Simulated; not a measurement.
# BaAs2Rh2 (I4/mmm): relaxation of the ions

Where do the atoms of BaAs2Rh2 (I4/mmm) settle in the given cell? The task is a relaxation of the ions, for BaAs2Rh2 (I4/mmm).

Computed with an electronic-structure code, driven from Python. Level of theory: DFT PBEsol, plane waves, PAW.

**1. The system**

Symmetry: I4/mmm, No. 139, tetragonal system. The conventional cell has a = 4.061 Å, b = 4.061 Å, c = 13.060 Å, α = 90.00°, β = 90.00°, γ = 90.00°. Ba (site symmetry 4/mmm) is surrounded by 8 As at 3.44 Å and 8 Rh at 3.85 Å. Around As (site symmetry 4mm) lie 4 Rh at 2.45 Å and 4 Ba at 3.44 Å. Around Rh (site symmetry -4m2) lie 4 As at 2.45 Å.

No structure file is read: the coordinates are typed or built in the script.

**2. Script**

run_relax.py

```python
"""Geometry optimisation of BaAs2Rh2 from a disturbed start."""

import dft
from ase import Atoms
from ase.data import atomic_numbers
from ase.neighborlist import neighbor_list
import matplotlib.pyplot as plt
import numpy as np
import spglib


def main() -> None:
    atoms = Atoms(
        ["Ba", "As", "As", "Rh", "Rh"],
        scaled_positions=[
            (0.0, 0.0, 0.0),
            (0.354759, 0.354759, 0.0),
            (0.645241, 0.645241, 0.0),
            (0.75, 0.25, 0.5),
            (0.25, 0.75, 0.5),
        ],
        cell=[
            (-2.030611, 2.030611, 6.53015),
            (2.030611, -2.030611, 6.53015),
            (2.030611, 2.030611, -6.53015),
        ],
        pbc=True,
    )
    structure = dft.Crystal.from_ase(atoms)
    # a displaced start

    setup = (
        structure.move(4, to=(0.286935, 0.786935, 0.573869)).calculation()
        .functional("pbesol")
        .basis(18 * dft.Ha)
        .occupations("fermi_dirac", width=0.1)  # the run then minimises F = E - TS
        .kpoints(8)
        .relax(force_tolerance=0.005, max_steps=60)
    )
    steps = []


    def collect(event):
        if event["event"] == "relax_step":
            steps.append(event["data"])


    result = setup.session().plan().execute(on_event=collect)
    data = result.report
    print("step   energy (eV)     max comp. (eV/A)  SCF")
    for s in steps:
        print(f"{s['step']:4d} {s['lagrangian_ev']:15.5f} {s['allowed_force_max_ev_ang']:12.4f} {s['n_scf']:5d}")

    first, last = steps[0], steps[-1]
    symbols = [site.symbol for site in result.lattice.sites]
    print(f"energy gained {first['lagrangian_ev'] - last['lagrangian_ev']:.4f} eV in {len(steps) - 1} steps")

    fig, (top, bottom) = plt.subplots(2, 1, sharex=True, figsize=(4.5, 4))
    top.plot([s["lagrangian_ev"] - last["lagrangian_ev"] for s in steps], "o-")
    top.set_ylabel("E - E(final) (eV)")
    bottom.semilogy([max(s["allowed_force_max_ev_ang"], 1e-6) for s in steps], "s-")
    bottom.set(xlabel="step", ylabel="largest force (eV/A)")
    fig.tight_layout()
    fig.savefig("relax.png", dpi=100)

    fractions = [site.position_frac for site in result.lattice.sites]
    numbers = [atomic_numbers[s] for s in symbols]
    for tolerance in (1e-3, 1e-2, 1e-1):
        print(f"space group at {tolerance} A:", spglib.get_spacegroup((result.lattice.cell_ang, fractions, numbers), symprec=tolerance))

    moved = np.linalg.norm(np.array(last["positions_ang"]) - np.array(first["positions_ang"]), axis=1)
    print("displacement by atom (A):", " ".join(f"{s}:{d:.3f}" for s, d in zip(symbols, moved)))

    final = Atoms(symbols, positions=last["positions_ang"], cell=result.lattice.cell_ang, pbc=True)
    i, j, d = neighbor_list("ijd", final, 4.5)
    print("neighbours within 1.1 times the shortest distance of each atom (A)")
    for atom in range(len(final)):
        near = [m for m in np.argsort(d) if i[m] == atom]
        shell = [m for m in near if d[m] < 1.1 * d[near[0]]]
        print(f"{symbols[atom]}{atom} ({len(shell)}):", ", ".join(f"{symbols[j[m]]} {d[m]:.3f}" for m in shell))

    n_atoms = len(data["lattice"]["sites"])
    print("F =", round(data["free_energy_ev"], 4), "eV for", n_atoms, "atoms")
    print("E(sigma -> 0) =", round(data["energy_sigma0_ev"], 4), "eV, TS =", round(data["entropy_ts_ev"], 5), "eV")
    print("closed by", data["closed_by"], "after", data["n_iterations"], "iterations")

    print(setup.to_yaml())


if __name__ == "__main__":
    main()
```

**3. Running it**

Started as:

```sh
$ python run_relax.py
```

Log:

```text
DeckWarning: the atoms were moved onto the symmetric positions of the space group found under crystal.symmetry.tolerance 1.0e-5 (fractional; no operation is sought that the atoms, as they stand in a round, miss by more than twice it, and no atom is moved by as much as it), and the run uses the moved positions. Before a round's move an operation carried an atom to 1.04e-5 Å from where it should [...]
step   energy (eV)     max comp. (eV/A)  SCF
   1    -28170.10182       1.9598     7
   2    -28170.36742       0.3130     6
   3    -28170.38633       0.0959     6
   4    -28170.38808       0.0013     6
   5    -28170.38808       0.0014     6
energy gained 0.2863 eV in 4 steps
space group at 0.001 A: Fmm2 (42)
space group at 0.01 A: I4/mmm (139)
space group at 0.1 A: I4/mmm (139)
displacement by atom (A): Ba:0.042 As:0.043 As:0.043 Rh:0.043 Rh:0.170
neighbours within 1.1 times the shortest distance of each atom (A)
Ba0 (8): As 3.442, As 3.442, As 3.442, As 3.442, As 3.443, As 3.443, As 3.443, As 3.443
As1 (4): Rh 2.448, Rh 2.448, Rh 2.448, Rh 2.448
As2 (4): Rh 2.448, Rh 2.448, Rh 2.448, Rh 2.448
Rh3 (4): As 2.448, As 2.448, As 2.448, As 2.448
Rh4 (4): As 2.448, As 2.448, As 2.448, As 2.448
F = -28170.3881 eV for 5 atoms
E(sigma -> 0) = -28170.3332 eV, TS = 0.10971 eV
closed by deck_thresholds after 6 iterations
crystal:
  lattice:
    - [-2.030611, 2.030611, 6.53015]
    - [2.030611, -2.030611, 6.53015]
    - [2.030611, 2.030611, -6.53015]
  atoms:
    - { symbol: Ba, position: [0.0, 0.0, 0.0] }
    - { symbol: As, position: [0.354759, 0.354759, 0.0] }
    - { symbol: As, position: [0.645241, 0.6452410000000001, 0.0] }
    - { symbol: Rh, position: [0.7499999999999999, 0.25000000000000006, 0.49999999999999994] }
    - { symbol: Rh, position: [0.286935, 0.786935, 0.573869] }
basis:
  ecutwfc: 489.804952427784
kpoints:
  mp_grid:
    grid: [8, 8, 8]
hamiltonian:
  xc: pbesol
scf:
  occupations:
    method: fermi_dirac
    width: 0.1
relax:
  f_tol: 0.005
  max_steps: 60
```

(Warnings from the package without file and line, shortened.)

Run time: 4.1 min. Hardware: 1 thread of Arm Neoverse V2, shared host; peak memory 0.99 GiB.

Lines on the test bed's own set-up are left out of the output.

**4. The run's own record**

From the engine's report, whether the script printed it or not:

| item | value |
| --- | --- |
| SCF cycles in all | 31 |
| k-points solved | 150 |
| plane waves | 2695 |
| bands | 45 |
| valence electrons | 74 |
| free energy (eV) | -28170.38808 |
| Fermi level (eV) | 13.670 |
| lowest empty less highest filled level on the mesh, by band count (eV) | -2.074 |

**5. Path of the relaxation**

Step by step:

| step | energy from step 1 (eV/cell) | largest force component (eV/Å) |
| --- | --- | --- |
| 1 | 0.0000 | 1.9598 |
| 2 | -0.2656 | 0.3130 |
| 3 | -0.2845 | 0.0959 |
| 4 | -0.2863 | 0.0013 |
| 5 | -0.2863 | 0.0014 |

Step 1 is the start.

**6. Summary of results**

```
                    quantity                                value
                 free energy  -28170.3881 eV (-5634.0776 eV/atom)
     moves of the relaxation                                    3
               energy gained                        57.3 meV/atom
last largest force component                          0.0014 eV/Å
```

What this shows: The relaxation took 3 moves; the largest shift is 0.170 Å, of atom 5 (Rh). The script had first distorted the structure, so the gain undoes that, in part or whole. Within 0.02 Å the atoms end in space group I4/mmm, from C2 at the start. Reading the output:
- The run is spin-unpolarised.
- The mesh is modest for a metal, so energies can be off by several to tens of meV an atom and pressures by half a GPa or more; differences at equal mesh fare better.
- Energies along a relaxation are free energies. A last row that repeats the one before re-solves the same geometry more tightly.
- The structure comes from a database of computed cells and needn't be a stable or known phase.
